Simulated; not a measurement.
# Sn: stress in a strained cell

Aim: deform Sn (zz strain of -1 %) and compute stress, forces and field gradients with LAPW, PAW and all-electron datasets made for the crystal.

Method: DFT PBE, scalar-relativistic.

### 1 The structure to begin with

Symmetry: Fd-3m, No. 227, cubic system. Conventional cell: a = 6.491 Å, b = 6.491 Å, c = 6.491 Å, α = 90.00°, β = 90.00°, γ = 90.00°. Sn (site symmetry -43m) has 4 Sn at 2.81 Å as nearest neighbours.

As a file:

```cif
data_structure
_symmetry_space_group_name_H-M 'P 1'
_symmetry_Int_Tables_number 1
_cell_length_a 4.5900
_cell_length_b 4.5900
_cell_length_c 4.5900
_cell_angle_alpha 60.000
_cell_angle_beta 60.000
_cell_angle_gamma 60.000
_cell_volume 68.38
loop_
_atom_site_label
_atom_site_type_symbol
_atom_site_fract_x
_atom_site_fract_y
_atom_site_fract_z
_atom_site_occupancy
Sn1 Sn 0.50000 0.50000 0.50000 1
Sn2 Sn 0.75000 0.75000 0.75000 1
```

Atoms are numbered in the order of the input: Sn1, Sn2.

### 2 After the deformation

Space group Fd-3m before, I4_1/amd after.

### 3 All-electron LAPW

input.yaml

```yaml
crystal:
  lattice:
    - [0.0, 3.2456, 3.213144]
    - [3.2456, 0.0, 3.213144]
    - [3.2456, 3.2456, 0.0]
  atoms:
    - { symbol: Sn, position: [0.5, 0.5, 0.5] }
    - { symbol: Sn, position: [0.75, 0.75, 0.75] }
kpoints:
  mp_grid: { grid: [9, 9, 9] }
  band_path:
    path:
      - [0.0, 0.0, 0.0]
      - [0.0, 0.5, 0.5]
      - [0.25, 0.75, 0.5]
      - [0.0, 0.5, 0.0]
      - [0.0, 0.0, 0.0]
      - [0.5, 0.5, 0.0]
      - [0.3775380063, 0.6224619937, 0.0]
      - [-0.3775380063, 0.3775380063, 0.0]
      - [0.0, 0.0, 0.0]
    npoints: 5
scf:
  occupations: { method: fermi_dirac, width: 0.03 }
hamiltonian:
  xc: pbe
  pseudopotentials: { kind: all_electron, lapw: { basis_error: 0.00025 } }
output:
  forces: true
  stress: true
  eigenvalues: true
```

Started as:

```sh
$ dft run input.yaml --threads 1 --pin off --max-ram 3072MiB --backend cpu --events-out ev --progress --plain --runs-dir out
```

Output, cut to the lines that bear on the results:

```text
LAPW: plane waves up to 8.820 Å⁻¹, error target 2.5e-4 eV per atom; small_component_spin mean_spin; Sn in spheres of 1.401 Å, 22 of its electrons in bands, Dirac shells []
[...]
Pseudopotentials: kind: all_electron
Pseudopotential: Sn, LAPW, valence charge 22, Koelling and Harmon's equation, gaussian nucleus
Functional definition: PBE
[...]
Crystal: 2 atoms, lattice volume = 67.694 Å³
Basis set: ecut = 296.3845375035694 eV, 765 PW (Γ), exchange–correlation at level 2
Bands: 27, of which v1, the nominal top of the filled ones, is band 22 counted from 1 (21 counted from 0)
Symmetry: 16 space group operations
Space group: I41/amd (ITA 141), of the structure as read, at distance tolerance 4.1e-5 Å
k-points: 75 of 729
[...]
SCF iter   1: F=—  HF=-336178.848139 eV  |F-HF|=—  |Δ(HF+E_count)|=         —  Δρ=1.86e-2  dr2=3.08e-1  ethr=6.94e-4  ⟨swp⟩=2.8  Hψ=13069  notcnv=0
[...]
the basis was enlarged: its passes take 478.6 KiB over the memory plan, 1 of 1 planned eigensolver slots
[...]
SCF iter   6: F=-336178.801686 eV  HF=-336178.801686 eV  |F-HF|=7.53e-8  |Δ(HF+E_count)|=   3.45e-6  Δρ=5.84e-6  dr2=2.50e-8  ethr=2.66e-9  ⟨swp⟩=3.0  Hψ=5931  notcnv=0
[...]
NSCF: frozen V_eff on 41 k-points
SCF converged after 6 iterations
Free energy (F): -336178.801686 eV
[...]
E sigma→0 (E₀):  -336178.801427 eV
Entropy (-TS):   -0.000518 eV (-0.259 meV/atom)
Fermi energy:    10.313792 eV
[...]
--- Forces (eV/Å), atoms counted from 1 ---
  atom   1  Sn    -0.00000000     0.00000000     0.00000000
  atom   2  Sn    -0.00000000     0.00000000     0.00000000
[...]
--- Stress (GPa, compression-positive) ---
        3.613696       0.000000       0.000000
        0.000000       3.613696       0.000000
        0.000000       0.000000       3.914162
  P = ⅓ Tr σ = 3.7139 GPa (37.139 kbar)
--- Band table (eV; the first three rows and the last of 75) ---
[...]
```

Run time: 36 s. Hardware: 1 thread of Arm Neoverse V2, shared host; peak memory 0.5 GiB.

In short: pressure 3.71 GPa; no gap.

### 4 Frozen-core PAW

input.yaml

```yaml
crystal:
  lattice:
    - [0.0, 3.2456, 3.213144]
    - [3.2456, 0.0, 3.213144]
    - [3.2456, 3.2456, 0.0]
  atoms:
    - { symbol: Sn, position: [0.5, 0.5, 0.5] }
    - { symbol: Sn, position: [0.75, 0.75, 0.75] }
kpoints:
  mp_grid: { grid: [9, 9, 9] }
scf:
  occupations: { method: fermi_dirac, width: 0.03 }
hamiltonian:
  xc: pbe
  pseudopotentials: { kind: paw }
output:
  forces: true
  stress: true
  eigenvalues: true
  efg: { contact_densities: true }
```

Started as:

```sh
$ dft run input.yaml --threads 1 --pin off --max-ram 3072MiB --backend cpu --events-out ev --progress --plain --runs-dir out
```

Output, cut to the lines that bear on the results:

```text
Sn: output.efg is read without spin–orbit coupling, which moves field gradients at and beside such atoms by some per cent and up to a factor of two; PAW files take it under magnetization.noncollinear and magnetization.spin_orbit
[...]
Pseudopotentials: kind: paw
Pseudopotential: Sn, paw, valence charge 14, recommended cutoff 420 eV (normal)
[... 1 set-up line as earlier in the session ...]
[...]
Crystal: 2 atoms, lattice volume = 67.694 Å³
Basis set: ecut = 420 eV, 1355 PW (Γ), exchange–correlation on 64×64×64 points (8 copies of the dense FFT grid, shifted against one another)
Bands: 18, of which v1, the nominal top of the filled ones, is band 14 counted from 1 (13 counted from 0)
[... 2 set-up lines as earlier in the session ...]
k-points: 75 of 729
[...]
  atom   1  Sn     0.00000000     0.00000000     0.00000000
  atom   2  Sn     0.00000000     0.00000000     0.00000000
[...]
--- Stress (GPa, compression-positive) ---
        3.617386       0.000000       0.000000
        0.000000       3.617386       0.000000
        0.000000       0.000000       3.917754
  P = ⅓ Tr σ = 3.7175 GPa (37.175 kbar)
--- PAW observables at the nuclei: V_zz in 10²¹ V/m², potentials from the cell's mean, atoms counted from 1 ---
  atom   1  Sn V_zz =    +0.095118   η = 0.0000   by run symmetry: allowed
            electrostatic potential = -8171.138644 V   contact ρ = 1236370.098865 e/Å³
  atom   2  Sn V_zz =    +0.095118   η = 0.0000   by run symmetry: allowed
            electrostatic potential = -8171.138644 V   contact ρ = 1236370.098865 e/Å³
--- Band table (eV; the first three rows and the last of 75) ---
  k-point 0: bands = ["-13.7579", "-13.7534", "-13.7534", "-13.6952", "-13.6931", "-13.3787", "-13.3787", "-13.3729", "-13.3687", "-13.3653", "-2.7173", "7.3800", "8.0135", "8.0135", "8.0803", "10.0843", "10.1254", "10.1254"]
[...]
```

Run time: 5.4 s. Hardware: 1 thread of Arm Neoverse V2, shared host; peak memory 0.39 GiB.

In short: pressure 3.72 GPa; no gap; Vzz Sn1 0.10 (η = 0.00) (10²¹ V/m²).

### 5 All-electron PAW on datasets made for the crystal

input.yaml, as its differences from that of step 4:

```diff
@@ -14,3 +14,3 @@
   xc: pbe
-  pseudopotentials: { kind: paw }
+  pseudopotentials: { kind: all_electron, datasets: crystal }
 output:
```

Started as:

```sh
$ dft run input.yaml --threads 1 --pin off --max-ram 3072MiB --backend cpu --events-out ev --progress --plain --runs-dir out
```

Output, cut to the lines that bear on the results:

```text
[...]
band count auto-derived: 19 (N_el = 28.0; filled up to band 14; 18 by the electrons, moments and atoms)
Sn: output.efg is read without spin–orbit coupling, which moves field gradients at and beside such atoms by some per cent and up to a factor of two; PAW files take it under magnetization.noncollinear and magnetization.spin_orbit
[...]
[... 1 set-up line as earlier in the session ...]
Pseudopotential: Sn, paw, valence charge 14, recommended cutoff 240 eV (normal), Koelling and Harmon's equation, gaussian nucleus
[... 1 set-up line as earlier in the session ...]
[...]
Crystal: 2 atoms, lattice volume = 67.694 Å³
Basis set: ecut = 240 eV, 553 PW (Γ), exchange–correlation on 48×48×48 points (8 copies of the dense FFT grid, shifted against one another)
Bands: 19, of which v1, the nominal top of the filled ones, is band 14 counted from 1 (13 counted from 0)
[... 1 set-up line as earlier in the session ...]
[...]
  atom   1  Sn    -0.00000000     0.00000000     0.00000000
  atom   2  Sn     0.00000000     0.00000000     0.00000000
[...]
--- Stress (GPa, compression-positive) ---
        3.614760       0.000000       0.000000
        0.000000       3.614760       0.000000
        0.000000       0.000000       3.915156
  P = ⅓ Tr σ = 3.7149 GPa (37.149 kbar)
--- PAW observables at the nuclei: V_zz in 10²¹ V/m², potentials from the cell's mean, atoms counted from 1 ---
  atom   1  Sn V_zz =    +0.103212   η = 0.0000   by run symmetry: allowed
            electrostatic potential = -8171.082477 V   contact ρ = 1236282.186806 e/Å³
  atom   2  Sn V_zz =    +0.103212   η = 0.0000   by run symmetry: allowed
            electrostatic potential = -8171.082477 V   contact ρ = 1236282.186806 e/Å³
--- Band table (eV; the first three rows and the last of 75) ---
  k-point 0: bands = ["-11.3944", "-11.3899", "-11.3899", "-11.3319", "-11.3296", "-11.0153", "-11.0153", "-11.0097", "-11.0054", "-11.0022", "-0.3509", "9.7460", "10.3800", "10.3800", "10.4468", "12.4507", "12.4917"]
[...]
```

It took 9.7 s on 1 thread of Arm Neoverse V2, shared host; peak memory 0.42 GiB.

This run gives: pressure 3.71 GPa; no gap; Vzz Sn1 0.10 (η = 0.00) (10²¹ V/m²).

### 6 Stress and forces compared

Stress (GPa, compression positive):

```csv
method,xx,yy,zz,yz,xz,xy
LAPW,3.61,3.61,3.91,0.00,0.00,0.00
PAW,3.62,3.62,3.92,0.00,0.00,0.00
crystal datasets,3.61,3.61,3.92,0.00,0.00,0.00
```

| method | pressure (GPa) | Vzz Sn1 (10²¹ V/m²) | SCF cycles, all passes |
| --- | --- | --- | --- |
| LAPW | 3.71 | – | 6 |
| PAW | 3.72 | 0.10 | 6 |
| crystal datasets | 3.71 | 0.10 | 7 |

### 7 What came out

| quantity | value |
| --- | --- |
| pressure | LAPW 3.71, PAW 3.72, crystal datasets 3.71 GPa |
| largest shear or deviatoric stress (LAPW) | 0.20 GPa |

The largest part of the stress beyond the pressure is 0.20 GPa in size, in the zz component; the atoms are carried along and not relaxed. No run of the undeformed cell stands beside it, so the pressure holds what the given cell had before the change. PAW: stress within 0.01 GPa of LAPW. Crystal datasets: stress within 0.01 GPa of LAPW.
